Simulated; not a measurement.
# RbCuCl3: magnetic states, part 2 of 2

Aim: for RbCuCl3, compare magnetic states.

DFT PBE, scalar-relativistic, plane waves, PAW. Earlier steps stand in the parts before.

## 4. Single point: moments +−+−

Contents of input.yaml:

```yaml
crystal:
  lattice:
    - [6.9705, 0.0, 0.0]
    - [0.0, 11.9286, 0.0]
    - [0.0, 0.0, 6.1638]
  atoms:
    - { symbol: Rb, position: [0.0, 0.6687, 0.75] }
    - { symbol: Rb, position: [0.5, 0.8313, 0.25] }
    - { symbol: Rb, position: [0.0, 0.3313, 0.25] }
    - { symbol: Rb, position: [0.5, 0.1687, 0.75] }
    - { symbol: Cu, position: [0.0, 0.0, 0.0], spin: 1.0 }
    - { symbol: Cu, position: [0.5, 0.5, 0.5], spin: -1.0 }
    - { symbol: Cu, position: [0.0, 0.0, 0.5], spin: 1.0 }
    - { symbol: Cu, position: [0.5, 0.5, 0.0], spin: -1.0 }
    - { symbol: Cl, position: [0.7573, 0.9169, 0.8028] }
    - { symbol: Cl, position: [0.7427, 0.5831, 0.3028] }
    - { symbol: Cl, position: [0.2427, 0.9169, 0.6972] }
    - { symbol: Cl, position: [0.2573, 0.5831, 0.1972] }
    - { symbol: Cl, position: [0.2427, 0.0831, 0.1972] }
    - { symbol: Cl, position: [0.2573, 0.4169, 0.6972] }
    - { symbol: Cl, position: [0.7573, 0.0831, 0.3028] }
    - { symbol: Cl, position: [0.7427, 0.4169, 0.8028] }
    - { symbol: Cl, position: [0.0, 0.8491, 0.25] }
    - { symbol: Cl, position: [0.5, 0.6509, 0.75] }
    - { symbol: Cl, position: [0.0, 0.1509, 0.75] }
    - { symbol: Cl, position: [0.5, 0.3491, 0.25] }
magnetization:
  spin_polarized: true
scf:
  occupations: { method: gaussian, width: 0.02 }
output:
  forces: true
  stress: true
  populations: true
hamiltonian:
  xc: pbe
kpoints:
  mp_grid: { grid: [4, 2, 4] }
```

Command:

```console
dft run input.yaml --threads 8 --pin off --max-ram 16384MiB --backend cpu --events-out ev --progress --plain --runs-dir out
```

Output, shortened:

```text
Warning: RAYON_NUM_THREADS=8 ignored (pool sized by the plan → 8); use --threads N
[...]
Pseudopotentials: kind: paw
Pseudopotential: Rb, paw, valence charge 9, recommended cutoff 420 eV (normal), Rb.paw
Pseudopotential: Cu, paw, valence charge 19, recommended cutoff 420 eV (normal), Cu.paw
Pseudopotential: Cl, paw, valence charge 7, recommended cutoff 420 eV (normal), Cl.paw
Functional definition: PBE
[...]
Crystal: 20 atoms, lattice volume = 512.510 Å³
Basis set: ecut = 420 eV, 10081 PW (Γ), exchange–correlation on 96×160×90 points (8 copies of the dense FFT grid, shifted against one another)
Bands: 120, of which v1, the nominal top of the filled ones, is band 98 counted from 1 (97 counted from 0)
Symmetry: 4 space group operations
Space group: P2/c (ITA 13), of the structure as read, at distance tolerance 8.0e-5 Å
[...]
        1.279913       0.000000      -0.000000
        0.000000       0.978979       0.000000
       -0.000000       0.000000       1.029738
  P = ⅓ Tr σ = 1.0962 GPa (10.962 kbar)
--- Band table (eV; the first three rows and the last of 40) ---
[...]
--- Löwdin populations: 20 sites ---
  site symbol       q [e]    m [muB]
     0     Rb      8.2427     0.0011
     1     Rb      8.2427    -0.0011
     2     Rb      8.2427     0.0011
     3     Rb      8.2427    -0.0011
     4     Cu     18.0700     0.4528
     5     Cu     18.0700    -0.4528
     6     Cu     18.0700     0.4528
     7     Cu     18.0700    -0.4528
     8     Cl      7.5201     0.1419
     9     Cl      7.5201    -0.1419
    10     Cl      7.5201     0.1419
    11     Cl      7.5201    -0.1419
    12     Cl      7.5201     0.1419
    13     Cl      7.5201    -0.1419
    14     Cl      7.5201     0.1419
    15     Cl      7.5201    -0.1419
    16     Cl      7.4380     0.2204
    17     Cl      7.4380    -0.2204
    18     Cl      7.4380     0.2204
    19     Cl      7.4380    -0.2204
  spilling = 0.004269 (of n_electrons = 196.000000)
```

Run time: 62 s. Hardware: 8 threads of Arm Neoverse V1, shared host; peak memory 3.8 GiB.

Per atom:

```csv
atom,moment in the atom's sphere (μB),Löwdin electrons
Rb1,0.00,8.24
Rb2,0.00,8.24
Rb3,0.00,8.24
Rb4,0.00,8.24
Cu5,0.51,18.07
Cu6,-0.51,18.07
Cu7,0.51,18.07
Cu8,-0.51,18.07
Cl9,0.09,7.52
Cl10,-0.09,7.52
Cl11,0.09,7.52
Cl12,-0.09,7.52
Cl13,0.09,7.52
Cl14,-0.09,7.52
Cl15,0.09,7.52
Cl16,-0.09,7.52
Cl17,0.16,7.44
Cl18,-0.16,7.44
Cl19,0.16,7.44
Cl20,-0.16,7.44
```

The Löwdin counts miss 0.84 of the 196 electrons, which the atomic orbitals do not span, so they are no charges.

## 5. Single point: moments ++−−

Edit input.yaml of step 4 so:

```diff
@@ -11,4 +11,4 @@
     - { symbol: Cu, position: [0.0, 0.0, 0.0], spin: 1.0 }
-    - { symbol: Cu, position: [0.5, 0.5, 0.5], spin: -1.0 }
-    - { symbol: Cu, position: [0.0, 0.0, 0.5], spin: 1.0 }
+    - { symbol: Cu, position: [0.5, 0.5, 0.5], spin: 1.0 }
+    - { symbol: Cu, position: [0.0, 0.0, 0.5], spin: -1.0 }
     - { symbol: Cu, position: [0.5, 0.5, 0.0], spin: -1.0 }
@@ -34,2 +34,6 @@
   populations: true
+  write_density: true
+  write_potential: true
+  elf: true
+  volumetric_format: npy
 hamiltonian:
```

Command:

```console
dft run input.yaml --threads 8 --pin off --max-ram 16384MiB --backend cpu --events-out ev --progress --plain --runs-dir out
```

Output, shortened:

```text
Warning: RAYON_NUM_THREADS=8 ignored (pool sized by the plan → 8); use --threads N
[...]
Pseudopotentials: kind: paw
Pseudopotential: Rb, paw, valence charge 9, recommended cutoff 420 eV (normal), Rb.paw
Pseudopotential: Cu, paw, valence charge 19, recommended cutoff 420 eV (normal), Cu.paw
Pseudopotential: Cl, paw, valence charge 7, recommended cutoff 420 eV (normal), Cl.paw
Functional definition: PBE
[...]
Crystal: 20 atoms, lattice volume = 512.510 Å³
Basis set: ecut = 420 eV, 10081 PW (Γ), exchange–correlation on 96×160×90 points (8 copies of the dense FFT grid, shifted against one another)
Bands: 120, of which v1, the nominal top of the filled ones, is band 98 counted from 1 (97 counted from 0)
Symmetry: 4 space group operations
Space group: P21/c (ITA 14), of the structure as read, at distance tolerance 8.0e-5 Å
[...]
        1.261467      -0.000001       0.000000
       -0.000001       0.998395       0.000000
        0.000000       0.000000       1.056357
  P = ⅓ Tr σ = 1.1054 GPa (11.054 kbar)
--- Band table (eV; the first three rows and the last of 36) ---
[...]
--- Löwdin populations: 20 sites ---
  site symbol       q [e]    m [muB]
     0     Rb      8.2428     0.0000
     1     Rb      8.2428     0.0000
     2     Rb      8.2428     0.0000
     3     Rb      8.2428     0.0000
     4     Cu     18.0699     0.4407
     5     Cu     18.0699     0.4407
     6     Cu     18.0699    -0.4407
     7     Cu     18.0699    -0.4407
     8     Cl      7.5199     0.1321
     9     Cl      7.5199     0.1321
    10     Cl      7.5199    -0.1321
    11     Cl      7.5199    -0.1321
    12     Cl      7.5199     0.1321
    13     Cl      7.5199     0.1321
    14     Cl      7.5199    -0.1321
    15     Cl      7.5199    -0.1321
    16     Cl      7.4384     0.0000
    17     Cl      7.4384     0.0000
    18     Cl      7.4384     0.0000
    19     Cl      7.4384     0.0000
  spilling = 0.004267 (of n_electrons = 196.000000)
```

Wall time 57 s (8 threads of Arm Neoverse V1, shared host); peak memory 3.7 GiB.

Site by site:

```csv
atom,moment in the atom's sphere (μB),Löwdin electrons
Rb1,0.00,8.24
Rb2,0.00,8.24
Rb3,0.00,8.24
Rb4,0.00,8.24
Cu5,0.50,18.07
Cu6,0.50,18.07
Cu7,-0.50,18.07
Cu8,-0.50,18.07
Cl9,0.09,7.52
Cl10,0.09,7.52
Cl11,-0.09,7.52
Cl12,-0.09,7.52
Cl13,0.09,7.52
Cl14,0.09,7.52
Cl15,-0.09,7.52
Cl16,-0.09,7.52
Cl17,0.00,7.44
Cl18,0.00,7.44
Cl19,0.00,7.44
Cl20,0.00,7.44
```

The Löwdin counts miss 0.84 of the 196 electrons, which the atomic orbitals do not span, so they are no charges.

Density in a lattice plane of the grid's cell (edges 11.93 and 6.16 Å, at 0.000 of the third edge), which holds Rb and Cu and Cl.

Ten even steps from '0' (-0.01 e/Å³) to '9' (70.06 e/Å³):
```
000000000000000000000000
000000000000000000000000
000000000000000000000000
000000000000000000000000
910000000000000000000001
000000000000000000000000
000000000000000000000000
000000000000000000000000
000000000000000000000000
910000000000000000000001
```
Columns run along the first of these edges and rows up along the second, over one cell in 24 and 10 even steps from the bottom left corner. Atoms in the plane (fractional): Rb at (0.67, 0.75), Rb at (0.33, 0.25), Cu at (0.00, 0.00), Cu at (0.00, 0.50), Cl at (0.85, 0.25), Cl at (0.15, 0.75).

ELF in the same plane.

Ten even steps from ' ' (0.01) to '@' (0.93):
```
::..--%%%%%%--              ==%%@@%%==      ....
  --%%##**@@##            ..%%%%--%%%%..        
  --%%##**@@##            ..%%%%--%%%%..        
--..--%%%%##--              ==%%@@%%==      ....
@@==....::..    ..              ..    ..::....==
--....      ==%%@@%%==              --##%%%%--..
          ..%%%%--%%%%..            ##@@**##%%--
          ..%%%%--%%%%..            ##@@**##%%--
::....      ==%%@@%%==              --%%%%%%--..
@@==......      ..              ..      ......==
```
Columns run along the first of these edges and rows up along the second, over one cell in 24 and 10 even steps from the bottom left corner. Atoms in the plane (fractional): Rb at (0.67, 0.75), Rb at (0.33, 0.25), Cu at (0.00, 0.00), Cu at (0.00, 0.50), Cl at (0.85, 0.25), Cl at (0.15, 0.75).

Both are smooth fields of the valence electrons: close to the nuclei they are not physical.

Spin density (up less down) in a lattice plane of the grid's cell (edges 11.93 and 6.16 Å, at 0.000 of the third edge), which holds Rb and Cu and Cl.

Values in e/Å³, 6 rows by 12 columns:
```
 0.00  0.01 -0.04 -0.01  0.00  0.00  0.00  0.00  0.00  0.00  0.00  0.00
 0.00 -0.01  0.04  0.01  0.00  0.00  0.00  0.00  0.00  0.00  0.00  0.00
-2.05  0.00  0.00  0.00  0.00  0.00  0.00  0.00  0.00  0.00  0.00  0.00
 0.00  0.00  0.00  0.00  0.00  0.00  0.00  0.00  0.00  0.01  0.04 -0.01
 0.00  0.00  0.00  0.00  0.00  0.00  0.00  0.00  0.00 -0.01 -0.04  0.01
 2.28  0.00  0.00  0.00  0.00  0.00  0.00  0.00  0.00  0.00  0.00  0.00
```
Columns run along the first of these edges and rows up along the second, over one cell in 12 and 6 even steps from the bottom left corner. Atoms in the plane (fractional): Rb at (0.67, 0.75), Rb at (0.33, 0.25), Cu at (0.00, 0.00), Cu at (0.00, 0.50), Cl at (0.85, 0.25), Cl at (0.15, 0.75).

Maxima of ELF outside the ion cores: 0.90 beside Cl, off the lines to its neighbours, 0.8 Å from Cl; 0.90 in the shell around Cl, 0.8 Å from Cl.

## 6. Single point: moments +−−++−−+

Contents of input.yaml:

```yaml
crystal:
  lattice:
    - [13.941, 0.0, 0.0]
    - [0.0, 11.9286, 0.0]
    - [0.0, 0.0, 6.1638]
  atoms:
    - { symbol: Rb, position: [0.0, 0.6687, 0.75] }
    - { symbol: Rb, position: [0.5, 0.6687, 0.75] }
    - { symbol: Rb, position: [0.25, 0.8313, 0.25] }
    - { symbol: Rb, position: [0.75, 0.8313, 0.25] }
    - { symbol: Rb, position: [0.0, 0.3313, 0.25] }
    - { symbol: Rb, position: [0.5, 0.3313, 0.25] }
    - { symbol: Rb, position: [0.25, 0.1687, 0.75] }
    - { symbol: Rb, position: [0.75, 0.1687, 0.75] }
    - { symbol: Cu, position: [0.0, 0.0, 0.0], spin: 1.0 }
    - { symbol: Cu, position: [0.5, 0.0, 0.0], spin: -1.0 }
    - { symbol: Cu, position: [0.25, 0.5, 0.5], spin: -1.0 }
    - { symbol: Cu, position: [0.75, 0.5, 0.5], spin: 1.0 }
    - { symbol: Cu, position: [0.0, 0.0, 0.5], spin: 1.0 }
    - { symbol: Cu, position: [0.5, 0.0, 0.5], spin: -1.0 }
    - { symbol: Cu, position: [0.25, 0.5, 0.0], spin: -1.0 }
    - { symbol: Cu, position: [0.75, 0.5, 0.0], spin: 1.0 }
    - { symbol: Cl, position: [0.37865, 0.9169, 0.8028] }
    - { symbol: Cl, position: [0.87865, 0.9169, 0.8028] }
    - { symbol: Cl, position: [0.37135, 0.5831, 0.3028] }
    - { symbol: Cl, position: [0.87135, 0.5831, 0.3028] }
    - { symbol: Cl, position: [0.12135, 0.9169, 0.6972] }
    - { symbol: Cl, position: [0.62135, 0.9169, 0.6972] }
    - { symbol: Cl, position: [0.12865, 0.5831, 0.1972] }
    - { symbol: Cl, position: [0.62865, 0.5831, 0.1972] }
    - { symbol: Cl, position: [0.12135, 0.0831, 0.1972] }
    - { symbol: Cl, position: [0.62135, 0.0831, 0.1972] }
    - { symbol: Cl, position: [0.12865, 0.4169, 0.6972] }
    - { symbol: Cl, position: [0.62865, 0.4169, 0.6972] }
    - { symbol: Cl, position: [0.37865, 0.0831, 0.3028] }
    - { symbol: Cl, position: [0.87865, 0.0831, 0.3028] }
    - { symbol: Cl, position: [0.37135, 0.4169, 0.8028] }
    - { symbol: Cl, position: [0.87135, 0.4169, 0.8028] }
    - { symbol: Cl, position: [0.0, 0.8491, 0.25] }
    - { symbol: Cl, position: [0.5, 0.8491, 0.25] }
    - { symbol: Cl, position: [0.25, 0.6509, 0.75] }
    - { symbol: Cl, position: [0.75, 0.6509, 0.75] }
    - { symbol: Cl, position: [0.0, 0.1509, 0.75] }
    - { symbol: Cl, position: [0.5, 0.1509, 0.75] }
    - { symbol: Cl, position: [0.25, 0.3491, 0.25] }
    - { symbol: Cl, position: [0.75, 0.3491, 0.25] }
magnetization:
  spin_polarized: true
scf:
  occupations: { method: gaussian, width: 0.02 }
output:
  forces: true
  stress: true
  populations: true
hamiltonian:
  xc: pbe
kpoints:
  mp_grid: { grid: [2, 2, 4] }
```

Command:

```console
dft run input.yaml --threads 8 --pin off --max-ram 16384MiB --backend cpu --events-out ev --progress --plain --runs-dir out
```

Output, shortened:

```text
Warning: RAYON_NUM_THREADS=8 ignored (pool sized by the plan → 8); use --threads N
[...]
Pseudopotentials: kind: paw
Pseudopotential: Rb, paw, valence charge 9, recommended cutoff 420 eV (normal), Rb.paw
Pseudopotential: Cu, paw, valence charge 19, recommended cutoff 420 eV (normal), Cu.paw
Pseudopotential: Cl, paw, valence charge 7, recommended cutoff 420 eV (normal), Cl.paw
Functional definition: PBE
[...]
Crystal: 40 atoms, lattice volume = 1025.019 Å³
Basis set: ecut = 420 eV, 20105 PW (Γ), exchange–correlation on 192×160×90 points (8 copies of the dense FFT grid, shifted against one another)
Bands: 240, of which v1, the nominal top of the filled ones, is band 196 counted from 1 (195 counted from 0)
Symmetry: 4 space group operations
Space group: Pca21 (ITA 29), of the structure as read, at distance tolerance 1.0e-4 Å
[...]
    11     Cu     18.0706     0.4514
    12     Cu     18.0706     0.4514
    13     Cu     18.0706    -0.4514
    14     Cu     18.0706    -0.4514
    15     Cu     18.0706     0.4514
    16     Cl      7.5195    -0.1413
    17     Cl      7.5195     0.1413
    18     Cl      7.5195    -0.1413
    19     Cl      7.5195     0.1413
    20     Cl      7.5188     0.1368
    21     Cl      7.5188    -0.1368
    22     Cl      7.5188    -0.1368
    23     Cl      7.5188     0.1368
    24     Cl      7.5188     0.1368
    25     Cl      7.5188    -0.1368
    26     Cl      7.5188    -0.1368
    27     Cl      7.5188     0.1368
    28     Cl      7.5195    -0.1413
    29     Cl      7.5195     0.1413
    30     Cl      7.5195    -0.1413
    31     Cl      7.5195     0.1413
    32     Cl      7.4393     0.2235
    33     Cl      7.4393    -0.2235
    34     Cl      7.4393    -0.2235
    35     Cl      7.4393     0.2235
    36     Cl      7.4393     0.2235
    37     Cl      7.4393    -0.2235
    38     Cl      7.4393    -0.2235
    39     Cl      7.4393     0.2235
  spilling = 0.004267 (of n_electrons = 392.000000)
```

Run time: 85 s. Hardware: 8 threads of Arm Neoverse V1, shared host; peak memory 7.8 GiB.

By site:

```csv
atom,moment in the atom's sphere (μB),Löwdin electrons
Rb1,0.00,8.24
Rb2,0.00,8.24
Rb3,0.00,8.24
Rb4,0.00,8.24
Rb5,0.00,8.24
Rb6,0.00,8.24
Rb7,0.00,8.24
Rb8,0.00,8.24
Cu9,0.51,18.07
Cu10,-0.51,18.07
Cu11,-0.51,18.07
Cu12,0.51,18.07
Cu13,0.51,18.07
Cu14,-0.51,18.07
Cu15,-0.51,18.07
Cu16,0.51,18.07
Cl17,-0.09,7.52
Cl18,0.09,7.52
Cl19,-0.09,7.52
Cl20,0.09,7.52
Cl21,0.09,7.52
Cl22,-0.09,7.52
Cl23,-0.09,7.52
Cl24,0.09,7.52
Cl25,0.09,7.52
Cl26,-0.09,7.52
Cl27,-0.09,7.52
Cl28,0.09,7.52
Cl29,-0.09,7.52
Cl30,0.09,7.52
Cl31,-0.09,7.52
Cl32,0.09,7.52
Cl33,0.16,7.44
Cl34,-0.16,7.44
Cl35,-0.16,7.44
Cl36,0.16,7.44
Cl37,0.16,7.44
Cl38,-0.16,7.44
Cl39,-0.16,7.44
Cl40,0.16,7.44
```

The Löwdin counts miss 1.67 of the 392 electrons, which the atomic orbitals do not span, so they are no charges.

## 7. Summary of results

The summary covers parts 1 to 2.

```
step  k mesh  volume (Å³/atom)  pressure (GPa)  energy above the lowest (meV/atom)  gap on the mesh (eV)  moment (μB/cell)  largest site moment (μB)  time
   2   4×2×4             25.63             1.1                                 1.5                  0.31              4.00                      0.52  47 s
   3   4×2×4             25.63             1.1                                 1.7                  0.33              0.00                      0.49  44 s
   4   4×2×4             25.63             1.1                                 0.2                  0.41              0.00                      0.51  62 s
   5   4×2×4             25.63             1.1                                 2.3                  0.33              0.00                      0.50  57 s
   6   2×2×4             25.63             1.1                                 0.0                  0.49              0.00                      0.51  85 s
```

**Reading.** Other magnetic orders or occupations could lie lower; they were not searched in full.

These are semilocal Kohn-Sham gaps, which aren't the measured quantity. Such gaps usually fall short of the measured ones.
